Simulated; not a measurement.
# CH₅ClO₂Si: a spread of methods and bases, part 2 of 2

Gaussian basis; the settings change from run to run.

### 7 PBE/6-31G

Options: unrestricted orbitals, atoms shaken by 0.08 Å, a point charge of -1.00 e beside it, D3(BJ) with three-body dispersion, relativity set to none.

File in.yaml:

```yaml
crystal:
  periodic: [false, false, false]
  atoms:
    - {symbol: O, position_ang: [-1.201425, 1.175079, 0.048847]}
    - {symbol: C, position_ang: [0.014630, 0.892804, 0.802600]}
    - {symbol: Cl, position_ang: [-0.327496, 0.990556, 2.637232]}
    - {symbol: O, position_ang: [0.275542, -0.458097, 0.647213]}
    - {symbol: Si, position_ang: [0.636896, -1.164292, -0.853477]}
    - {symbol: H, position_ang: [-1.980749, 0.861086, 0.432018]}
    - {symbol: H, position_ang: [0.696031, 1.530825, 0.389856]}
    - {symbol: H, position_ang: [-0.823109, -1.353484, -1.594360]}
    - {symbol: H, position_ang: [1.417582, -2.300282, -0.568186]}
    - {symbol: H, position_ang: [1.271465, -0.218075, -1.835357]}
basis:
  gaussian: {orbitals: 6-31G, point_charges: [{charge: -1.00, position_ang: [4.738, 0.553, -0.502]}]}
magnetization: {spin_polarized: true, initial_magnetization: 0}
hamiltonian: {xc: {name: PBE}, dispersion: d3bjatm, pseudopotentials: {relativity: none}}
output: {forces: true}
```

The run is started by

```
> dft run in.yaml --threads 4 --pin off --events-out ev --progress --plain --max-ram 10444MiB
```

What it wrote, shortened:

```text
Functional definition: PBE
  name "PBE"
  cite "Perdew, Burke & Ernzerhof, Phys. Rev. Lett. 77, 3865 (1996) doi:10.1103/PhysRevLett.77.3865"
  parent pbe
[...]
717 factors; integrals over basis functions are off by at most 2.9e-4 eV
[...]
mean field -25593.41610657 eV, -940.5406940760 hartree, gradient 1.0e-5 eV, S^2 0.000000; 0 other end points of the search recorded, 0 dependent functions left out
[...]
reference -25593.41614135 eV, -940.5406953540 hartree; 29, 29 occupied and 34, 34 virtual orbitals, 717 factors
Total energy: -25593.62961154 eV, -940.5485402388 hartree
Atom 0 at    -1.201425     1.175079     0.048847 Å, force     3.238432     2.386638    -1.304108 eV/Å
Atom 1 at     0.014630     0.892804     0.802600 Å, force    -4.095875    -3.114606    -0.213606 eV/Å
Atom 2 at    -0.327496     0.990556     2.637232 Å, force     0.111798     0.835965     0.566047 eV/Å
Atom 3 at     0.275542    -0.458097     0.647213 Å, force     0.647958     0.206140     1.584322 eV/Å
Atom 4 at     0.636896    -1.164292    -0.853477 Å, force    -2.011846     1.145007    -3.005950 eV/Å
Atom 5 at    -1.980749     0.861086     0.432018 Å, force    -2.688415    -1.546494     1.704459 eV/Å
Atom 6 at     0.696031     1.530825     0.389856 Å, force     2.517045     2.172070    -0.465307 eV/Å
Atom 7 at    -0.823109    -1.353484    -1.594360 Å, force     1.276006    -0.398432     0.703241 eV/Å
Atom 8 at     1.417582    -2.300282    -0.568186 Å, force     0.861845    -1.757584     0.330268 eV/Å
Atom 9 at     1.271465    -0.218075    -1.835357 Å, force     0.299953     0.105940     0.127051 eV/Å
Dipole moment:     0.365264    -0.131374    -0.434569 e Å
```

Wall time 1.2 s (4 threads of Arm Neoverse V1, shared host).

Largest force 5.150 eV/Å, dipole 2.80 D, ⟨S²⟩ 0.000.

### 8 PBE-QIDH/6-31G

This run has atoms shaken by 0.08 Å, the search for lower states set to light.

File in.yaml:

```yaml
crystal:
  periodic: [false, false, false]
  atoms:
    - {symbol: O, position_ang: [-1.105066, 1.173392, 0.078193]}
    - {symbol: C, position_ang: [-0.223841, 1.020529, 0.880885]}
    - {symbol: Cl, position_ang: [-0.286194, 1.034195, 2.523829]}
    - {symbol: O, position_ang: [0.274587, -0.524899, 0.601862]}
    - {symbol: Si, position_ang: [0.726209, -1.202297, -0.948853]}
    - {symbol: H, position_ang: [-2.019424, 0.680167, 0.280875]}
    - {symbol: H, position_ang: [0.662257, 1.474816, 0.547112]}
    - {symbol: H, position_ang: [-0.740015, -1.252228, -1.664334]}
    - {symbol: H, position_ang: [1.263366, -2.286577, -0.665690]}
    - {symbol: H, position_ang: [1.446492, -0.026311, -1.703406]}
basis:
  gaussian: {orbitals: 6-31G}
hamiltonian: {xc: {name: PBE-QIDH}}
scf: {lower_state_search: light}
output: {forces: true}
```

Same command.

What it wrote, shortened:

```text
Functional definition: PBE-QIDH
  name "PBE-QIDH"
  cite "Brémond, Sancho-García, Pérez-Jiménez & Adamo, J. Chem. Phys. 141, 031101 (2014) doi:10.1063/1.4890314"
  cite "Perdew, Burke & Ernzerhof, Phys. Rev. Lett. 77, 3865 (1996) doi:10.1103/PhysRevLett.77.3865"
[...]
717 factors; integrals over basis functions are off by at most 1.8e-4 eV
[...]
mean field -25576.41732444 eV, -939.9160003548 hartree, gradient 3.3e-6 eV, S^2 0.000000; 0 other end points of the search recorded, 0 dependent functions left out
13 core orbitals not correlated: weight in the atoms' cores, before any rotation towards them, 1.000 or more for the frozen orbitals, at most 0.000 for the correlated occupied ones
reference -25576.41733497 eV, -939.9160007417 hartree; 16, 16 occupied and 34, 34 virtual orbitals, 717 factors
second order -13.73355676 eV of doubles, -0.00000000 eV of singles
[...]
Atom 0 at    -1.105066     1.173392     0.078193 Å, force   -12.393469     1.399517    -5.389474 eV/Å
Atom 1 at    -0.223841     1.020529     0.880885 Å, force    10.310269    -5.832676    -0.059221 eV/Å
Atom 2 at    -0.286194     1.034195     2.523829 Å, force    -1.198511     0.470287     5.150616 eV/Å
Atom 3 at     0.274587    -0.524899     0.601862 Å, force     0.128007     0.752119     1.164121 eV/Å
Atom 4 at     0.726209    -1.202297    -0.948853 Å, force    -5.863269     9.203435    -1.692401 eV/Å
Atom 5 at    -2.019424     0.680167     0.280875 Å, force     2.726804     1.330007    -0.741205 eV/Å
Atom 6 at     0.662257     1.474816     0.547112 Å, force     0.960208     1.308845    -0.141018 eV/Å
Atom 7 at    -0.740015    -1.252228    -1.664334 Å, force     1.671682    -0.501492     0.202021 eV/Å
Atom 8 at     1.263366    -2.286577    -0.665690 Å, force     3.639334    -6.940652     1.288470 eV/Å
Atom 9 at     1.446492    -0.026311    -1.703406 Å, force     0.018946    -1.189390     0.218091 eV/Å
Dipole moment:    -0.150988     0.040033    -0.270688 e Å
```

Wall time 2.2 s (4 threads of Arm Neoverse V1, shared host).

Largest force 13.587 eV/Å, dipole 1.50 D.

### 9 wB97X/def2-SVPD

Options: coordinates scaled by 1.25, high accuracy.

File in.yaml:

```yaml
crystal:
  periodic: [false, false, false]
  atoms:
    - {symbol: O, position_ang: [-1.494568, 1.540318, 0.155549]}
    - {symbol: C, position_ang: [-0.071999, 1.066521, 0.979068]}
    - {symbol: Cl, position_ang: [-0.285506, 1.356139, 3.203943]}
    - {symbol: O, position_ang: [0.343220, -0.579286, 0.729125]}
    - {symbol: Si, position_ang: [0.691043, -1.378180, -1.159617]}
    - {symbol: H, position_ang: [-2.414747, 0.877067, 0.566819]}
    - {symbol: H, position_ang: [0.918698, 1.918105, 0.585186]}
    - {symbol: H, position_ang: [-0.899751, -1.691506, -2.059221]}
    - {symbol: H, position_ang: [1.577796, -2.970571, -0.853225]}
    - {symbol: H, position_ang: [1.739689, -0.202603, -2.143999]}
basis:
  gaussian: {orbitals: def2-SVPD}
hamiltonian: {xc: {name: wB97X}}
accuracy: high
```

The command is unchanged.

What it wrote, shortened:

```text
Functional definition: wB97X
  name "wB97X"
  cite "Chai & Head-Gordon, J. Chem. Phys. 128, 084106 (2008) doi:10.1063/1.2834918"
  cite "Becke, J. Chem. Phys. 107, 8554 (1997) doi:10.1063/1.475007"
[...]
  # The coefficients of nought are those of the uniform gas.
[...]
      + exact_x_lr(omega)
[...]
      + integral(e_c_pw_opposite_spin*poly(b97_u_opposite, 1, cos1, cos2, cos3, cos4))
3201 factors; integrals over basis functions are off by at most 3.7e-9 eV
699 factors; integrals over basis functions are off by at most 2.0e-9 eV
[...]
mean field -25592.73380239 eV, -940.5156198597 hartree, gradient 9.4e-8 eV, S^2 0.000000; 0 other end points of the search recorded, 0 dependent functions left out
reference -25592.73379798 eV, -940.5156196976 hartree; 29, 29 occupied and 128, 128 virtual orbitals, 3201 factors
Total energy: -25592.73379798 eV, -940.5156196976 hartree
```

Wall time 20 s (4 threads of Arm Neoverse V1, shared host); peak memory 1.2 GiB.

### 10 wB97M-V/cc-pVDZ

Set apart from the defaults: finite nuclei.

File in.yaml:

```yaml
crystal:
  periodic: [false, false, false]
  atoms:
    - {symbol: O, position_ang: [-1.195654, 1.232254, 0.124439]}
    - {symbol: C, position_ang: [-0.057599, 0.853217, 0.783255]}
    - {symbol: Cl, position_ang: [-0.228405, 1.084911, 2.563154]}
    - {symbol: O, position_ang: [0.274576, -0.463429, 0.583300]}
    - {symbol: Si, position_ang: [0.552834, -1.102544, -0.927693]}
    - {symbol: H, position_ang: [-1.931798, 0.701653, 0.453455]}
    - {symbol: H, position_ang: [0.734958, 1.534484, 0.468149]}
    - {symbol: H, position_ang: [-0.719800, -1.353205, -1.647377]}
    - {symbol: H, position_ang: [1.262237, -2.376457, -0.682580]}
    - {symbol: H, position_ang: [1.391751, -0.162082, -1.715199]}
basis:
  gaussian: {orbitals: cc-pVDZ, nuclear_model: gaussian}
hamiltonian: {xc: {name: wB97M-V}}
```

Launched as before.

What it wrote, shortened:

```text
Functional definition: wB97M-V
  name "wB97M-V"
  cite "Mardirossian & Head-Gordon, J. Chem. Phys. 144, 214110 (2016) doi:10.1063/1.4952647"
  cite "Becke, J. Chem. Phys. 107, 8554 (1997) doi:10.1063/1.475007"
  cite "Vydrov & Van Voorhis, J. Chem. Phys. 133, 244103 (2010) doi:10.1063/1.3521275"
  # Of w^i u^j: cxij and so on, Table III.
[...]
  gx(w, u) = 1 - cx + cx01*u + cx10*w
  gss(w, u) = css00 + css04*u^4 + css10*w + css20*w^2 + css43*w^4*u^3
  gos(w, u) = cos00 + cos10*w + (cos20 + cos21*u)*w^2 + (cos60 + cos61*u)*w^6
[...]
      + integral(e_c_pw_mod_opposite_spin*gos(b97_w_opposite, b97_u_opposite)) + vv10(b, c)
979 factors; integrals over basis functions are off by at most 1.2e-3 eV
292 factors; integrals over basis functions are off by at most 8.8e-6 eV
[...]
mean field -25610.63066966 eV, -941.1733176009 hartree, gradient 5.0e-5 eV, S^2 0.000000; 0 other end points of the search recorded, 0 dependent functions left out
reference -25610.63071090 eV, -941.1733191166 hartree; 29, 29 occupied and 74, 74 virtual orbitals, 979 factors
Total energy: -25610.63071090 eV, -941.1733191166 hartree
```

It took 4.9 s on 4 threads of Arm Neoverse V1, shared host.

### 11 All runs side by side

| level | charge | multiplicity | geometry | functions | energy (eV) | time |
| --- | --- | --- | --- | --- | --- | --- |
| PBEsol/def2-TZVP | 0 | 1 | relaxed | 197 | -25549.991 | 0.85 s |
| wPBEh/def2-TZVP | 0 | 1 | relaxed | 197 | -25604.735 | 14 s |
| revPBE/cc-pVTZ-DK | 0 | 1 | relaxed, point charge | 228 | -25669.839 | 2.6 s |
| CAM-B3LYP/6-31G* | 0 | 1 | relaxed | 93 | -25611.058 | 1.6 s |
| SPW92/aug-cc-pVDZ | 0 | 1 | relaxed | 168 | -25502.470 | 1.9 s |
| PBE/6-31G | 0 | 1 | shaken, point charge | 63 | -25593.630 | 1.2 s |
| PBE-QIDH/6-31G | 0 | 1 | shaken | 63 | -25580.995 | 2.2 s |
| wB97X/def2-SVPD | 0 | 1 | scaled | 157 | -25592.734 | 20 s |
| wB97M-V/cc-pVDZ | 0 | 1 | relaxed | 103 | -25610.631 | 4.9 s |

### 12 Summary of results

The summary covers parts 1 to 2.

| quantity | value |
| --- | --- |
| runs | 9 |
| quickest | PBEsol/def2-TZVP, 0.85 s |
| slowest | wB97X/def2-SVPD, 20 s |
| spread of total energies, same state and geometry | 108.6 eV |
| dipole, same state and geometry | 1.75 to 1.95 D |

**Reading.** wB97X/def2-SVPD took 24 times as long as PBEsol/def2-TZVP. The jobs differ in tasks and options as well as level. The totals spread over 109 eV; they can't be compared across methods or bases. At the PBE0-D4/def2-TZVP geometry and in the same state, the sound runs without point charges leave forces up to 0.35 eV/Å (CAM-B3LYP/6-31G*), against 13.6 eV/Å where the atoms were moved.
